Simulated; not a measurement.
# Cu: single points about a listed cell

A set of self-consistent runs on Cu under further strains and shifts, swapped elements, distortions that keep the symmetry, other functionals, to map its energy surface near the listed cell.

Computed with an electronic-structure code (DFT PBE, scalar-relativistic, plane waves, PAW, unless a step's input says otherwise).

1 further run of the same task is left out (it didn't finish).

## (1) The system as given

It takes space group P6_3/mmc (No. 194, hexagonal). The conventional cell has a = 2.534 Å, b = 2.534 Å, c = 4.113 Å, α = 90.00°, β = 90.00°, γ = 120.00°. Around Cu (site symmetry -6m2) lie 12 Cu at 2.52 to 2.53 Å.

Structure file:

```cif
data_structure
_symmetry_space_group_name_H-M 'P6_3/mmc'
_symmetry_Int_Tables_number 194
_cell_length_a 2.5341
_cell_length_b 2.5341
_cell_length_c 4.1126
_cell_angle_alpha 90.000
_cell_angle_beta 90.000
_cell_angle_gamma 120.000
_cell_volume 22.87
loop_
_atom_site_label
_atom_site_type_symbol
_atom_site_symmetry_multiplicity
_atom_site_Wyckoff_symbol
_atom_site_fract_x
_atom_site_fract_y
_atom_site_fract_z
_atom_site_occupancy
Cu1 Cu 2 c 0.33333 0.66667 0.25000 1
```

The structure comes from the Materials Project (structure only).

## (2) A change within a subgroup

Against the listed cell: strain xx, yy, zz, yz, xz, xy = -6.0, +3.1, -5.7, +0.0, +0.0, -3.0 %; atoms moved by 0.06 Å root mean square, at most 0.06 Å.

Contents of input.yaml:

```yaml
crystal:
  lattice:
    - [2.3821268925, -0.0761749459, 0.0]
    - [-1.2570328845, 2.3014580808, 0.0]
    - [0.0, 0.0, 3.8766739274]
  atoms:
    - { symbol: Cu, position: [0.310382811, 0.6680583913, 0.25] }
    - { symbol: Cu, position: [0.689617189, 0.3319416087, 0.75] }
basis:
  ecutwfc: 420
kpoints:
  mp_grid: { grid: [18, 16, 10] }
hamiltonian:
  xc: pbe
scf:
  occupations: { method: gaussian, width: 0.1 }
output:
  forces: true
  stress: true
  eigenvalues: true
  populations: true
```

Started as:

```bash
> dft run input.yaml --threads 1 --pin off --max-ram 1331MiB --backend cpu --events-out ev --progress --plain --runs-dir out
```

What it wrote (excerpt; [...] marks lines left out):

```text
Warning: RAYON_NUM_THREADS=1 ignored (pool sized by the plan → 1); use --threads N
[...]
Pseudopotentials: kind: paw
Pseudopotential: Cu, paw, valence charge 19, recommended cutoff 420 eV (normal), Cu.paw
Functional definition: PBE
[...]
Crystal: 2 atoms, lattice volume = 20.882 Å³
Basis set: ecut = 420 eV, 411 PW (Γ), exchange–correlation on 32×36×54 points (8 copies of the dense FFT grid, shifted against one another)
Bands: 23, of which v1, the nominal top of the filled ones, is band 19 counted from 1 (18 counted from 0)
Symmetry: 4 space group operations
Space group: P21/m (ITA 11), of the structure as read, at distance tolerance 2.8e-5 Å
k-points: 876 of 2880
[...]
SCF iter   1: F=—  HF=-13249.970419 eV  |F-HF|=—  |Δ(HF+E_count)|=         —  Δρ=2.04e-3  dr2=2.20e-4  ethr=1.77e-3  ⟨swp⟩=5.6  Hψ=76125  notcnv=0
[...]
SCF iter   6: F=-13249.971051 eV  HF=-13249.971051 eV  |F-HF|=2.06e-10  |Δ(HF+E_count)|=   1.14e-9  Δρ=1.57e-6  dr2=1.20e-10  ethr=9.18e-11  ⟨swp⟩=5.2  Hψ=86175  notcnv=0
[...]
SCF converged after 6 iterations
Free energy (F): -13249.971051 eV
[...]
E sigma→0 (E₀):  -13249.969377 eV
Entropy (-TS):   -0.003349 eV (-1.675 meV/atom)
Fermi energy:    19.669763 eV
[...]
--- Forces (eV/Å), atoms counted from 1 ---
  atom   1  Cu     0.49696450     0.34354089     0.00000000
  atom   2  Cu    -0.49696450    -0.34354089     0.00000000
[...]
--- Stress (GPa, compression-positive) ---
       33.032952       5.125535       0.000000
        5.125535      16.376737       0.000000
        0.000000       0.000000      39.880046
  P = ⅓ Tr σ = 29.7632 GPa (297.632 kbar)
--- Band table (eV; the first three rows and the last of 876) ---
  k-point 0: bands = ["-93.3093", "-93.2767", "-50.7877", "-50.6342", "-50.5901", "-50.5889", "-50.5783", "-50.5677", "9.2045", "13.8320", "15.7925", "16.0396", "16.3880", "16.5234", "16.6926", "16.9001", "16.9514", "17.5638", "17.9139", "18.7116", "24.7761", "39.0553", "41.6421"]
[...]
--- Löwdin populations: 2 sites ---
  site symbol       q [e]
     0     Cu     18.8362
     1     Cu     18.8362
  spilling = 0.008619 (of n_electrons = 38.000000)
```

Wall time 55 s (1 thread of an x86-64 CPU, shared host); peak memory 0.6 GiB.

By site:

```tsv
atom	Löwdin electrons
Cu1	18.84
Cu2	18.84
```

The Löwdin counts miss 0.33 of the 38 electrons, which the atomic orbitals do not span, so they are no charges.

## (3) One element swapped: Cu → Mn, first probe

The change: Mn takes all sites of Cu, and lengths are scaled by 1.032 as a first guess of the size; strain xx, yy, zz, yz, xz, xy = +0.0, +0.0, +0.0, +0.0, +0.0, +0.0 %.

Contents of input.yaml:

```yaml
crystal:
  lattice:
    - [2.6150930802, 0.0, 0.0]
    - [-1.3075465401, 2.2647370407, 0.0]
    - [0.0, 0.0, 4.2440196114]
  atoms:
    - { symbol: Mn, position: [0.33333333, 0.66666667, 0.25], spin: 4.0 }
    - { symbol: Mn, position: [0.66666667, 0.33333333, 0.75], spin: 4.0 }
basis:
  ecutwfc: 420
kpoints:
  mp_grid: { grid: [9, 9, 4] }
hamiltonian:
  xc: pbe
scf:
  occupations: { method: gaussian, width: 0.1 }
  lower_state_search: "off"
output:
  forces: true
  stress: true
  eigenvalues: true
  populations: true
magnetization:
  spin_polarized: true
```

Started as:

```bash
> dft run input.yaml --threads 1 --pin off --max-ram 1331MiB --backend cpu --events-out ev --progress --plain --runs-dir out
```

What it wrote (excerpt; [...] marks lines left out):

```text
Warning: RAYON_NUM_THREADS=1 ignored (pool sized by the plan → 1); use --threads N
[...]
[... 1 set-up line as earlier in the session ...]
Pseudopotential: Mn, paw, valence charge 15, recommended cutoff 420 eV (normal), Mn.paw
[... 1 set-up line as earlier in the session ...]
[...]
Crystal: 2 atoms, lattice volume = 25.135 Å³
Basis set: ecut = 420 eV, 525 PW (Γ), exchange–correlation on 36×36×60 points (8 copies of the dense FFT grid, shifted against one another)
Bands: 23, of which v1, the nominal top of the filled ones, is band 15 counted from 1 (14 counted from 0)
Symmetry: 24 space group operations
Space group: P63/mmc (ITA 194), of the structure as read, at distance tolerance 2.9e-5 Å
Magnetic group: BNS 194.263 (UNI 1493), of the structure as read, at distance tolerance 2.9e-5 Å
k-points: 36 of 324
[...]
Starting moments: Σ|m| = 8 μB on 2 of 2 sites
[...]
SCF iter   1: F=—  HF=-7796.220476 eV  |F-HF|=—  |Δ(HF+E_count)|=         —  Δρ=7.87e-2 (↑7.87e-2 ↓5.68e-2)  dr2=2.09e-1  dr2_m=1.03e0  M=6.262 μB ∫|m|=6.277 μB  β_m=0.30  ethr=6.96e-4  ⟨swp⟩=1.0  Hψ=8047  notcnv=0
[...]
WARN: the starting moments were not kept: the SCF closed with an absolute magnetisation of 5.8e-6 μB, where they sum to 8 μB in size (2 sites). That is at most 0.1 of that sum. Measured as dr2_m measures the in/out step, that magnetisation stands 8.4e-12 eV from none, at or under the [...]
SCF converged after 21 iterations
Magnetization: 0.0000 μB (15.0000 up, 15.0000 down)
Absolute magnetization: 0.0000 μB (∫|ρ↑−ρ↓|, with the PAW one-centre terms)
Spin contamination: 0.0000 ħ² per cell (⟨S²⟩ above its minimum at these occupations)
Per-site moments (μB) at R_I (Å): [(1.96797519566235e-6, 1.0742830738177016), (1.967975195581258e-6, 1.0742830738177016)]
Free energy (F): -7797.152250 eV
[...]
E sigma→0 (E₀):  -7797.142984 eV
Entropy (-TS):   -0.018532 eV (-9.266 meV/atom)
Fermi energy:    16.725813 eV
[...]
--- Forces (eV/Å), atoms counted from 1 ---
  atom   1  Mn     0.00000000     0.00000000     0.00000000
  atom   2  Mn    -0.00000000     0.00000000     0.00000000
[...]
--- Stress (GPa, compression-positive) ---
      -31.325417       0.000000       0.000000
        0.000000     -31.325417       0.000000
        0.000000       0.000000     -31.849223
  P = ⅓ Tr σ = -31.5000 GPa (-315.000 kbar)
--- Band table (eV; the first three rows and the last of 72) ---
[... band rows left out ...]
[...]
--- Löwdin populations: 2 sites ---
  site symbol       q [e]    m [muB]
     0     Mn     14.8236     0.0000
     1     Mn     14.8236     0.0000
  spilling = 0.011760 (of n_electrons = 30.000000)
```

Run time: 12 s. Hardware: 1 thread of an x86-64 CPU, shared host; peak memory 0.32 GiB.

Per atom:

```tsv
atom	Löwdin electrons
Mn1	14.82
Mn2	14.82
```

The Löwdin counts miss 0.35 of the 30 electrons, which the atomic orbitals do not span, so they are no charges.

## (4) One element swapped: Cu → Mn

Contents of input.yaml:

```yaml
crystal:
  lattice:
    - [2.6150930802, 0.0, 0.0]
    - [-1.3075465401, 2.2647370407, 0.0]
    - [0.0, 0.0, 4.2440196114]
  atoms:
    - { symbol: Mn, position: [0.33333333, 0.66666667, 0.25] }
    - { symbol: Mn, position: [0.66666667, 0.33333333, 0.75] }
basis:
  ecutwfc: 420
kpoints:
  mp_grid: { grid: [18, 18, 10] }
hamiltonian:
  xc: pbe
scf:
  occupations: { method: gaussian, width: 0.1 }
output:
  forces: true
  stress: true
  eigenvalues: true
```

Started as:

```bash
> dft run input.yaml --threads 1 --pin off --max-ram 1331MiB --backend cpu --events-out ev --progress --plain --runs-dir out
```

What it wrote (excerpt; [...] marks lines left out):

```text
Warning: RAYON_NUM_THREADS=1 ignored (pool sized by the plan → 1); use --threads N
[...]
[... 3 set-up lines as earlier in the session ...]
[...]
Crystal: 2 atoms, lattice volume = 25.135 Å³
Basis set: ecut = 420 eV, 525 PW (Γ), exchange–correlation on 36×36×60 points (8 copies of the dense FFT grid, shifted against one another)
Bands: 19, of which v1, the nominal top of the filled ones, is band 15 counted from 1 (14 counted from 0)
[... 2 set-up lines as earlier in the session ...]
k-points: 222 of 3240
[...]
SCF iter   1: F=—  HF=-7797.152340 eV  |F-HF|=—  |Δ(HF+E_count)|=         —  Δρ=5.64e-3  dr2=5.19e-3  ethr=1.77e-3  ⟨swp⟩=3.7  Hψ=14919  notcnv=0
[...]
SCF iter   6: F=-7797.152194 eV  HF=-7797.152194 eV  |F-HF|=9.12e-9  |Δ(HF+E_count)|=   2.24e-8  Δρ=1.11e-5  dr2=1.16e-8  ethr=2.53e-10  ⟨swp⟩=2.9  Hψ=17176  notcnv=0
[...]
SCF converged after 6 iterations
Free energy (F): -7797.152194 eV
[...]
E sigma→0 (E₀):  -7797.143241 eV
Entropy (-TS):   -0.017905 eV (-8.953 meV/atom)
Fermi energy:    16.724077 eV
[...]
--- Forces (eV/Å), atoms counted from 1 ---
  atom   1  Mn     0.00000000    -0.00000000     0.00000000
  atom   2  Mn    -0.00000000     0.00000000     0.00000000
[...]
--- Stress (GPa, compression-positive) ---
      -31.339713       0.000000       0.000000
        0.000000     -31.339713       0.000000
        0.000000       0.000000     -32.030301
  P = ⅓ Tr σ = -31.5699 GPa (-315.699 kbar)
--- Band table (eV; the first three rows and the last of 222) ---
  k-point 0: bands = ["-62.3702", "-62.2867", "-31.2965", "-30.9018", "-30.9018", "-30.8379", "-30.8379", "-30.8358", "9.1857", "12.9842", "15.9454", "15.9871", "15.9871", "16.3541", "16.3541", "16.7857", "16.7857", "17.2273", "18.0284"]
[...]
```

Wall time 10 s (1 thread of an x86-64 CPU, shared host); peak memory 0.39 GiB.

(Part 1 of 2 ends here.)
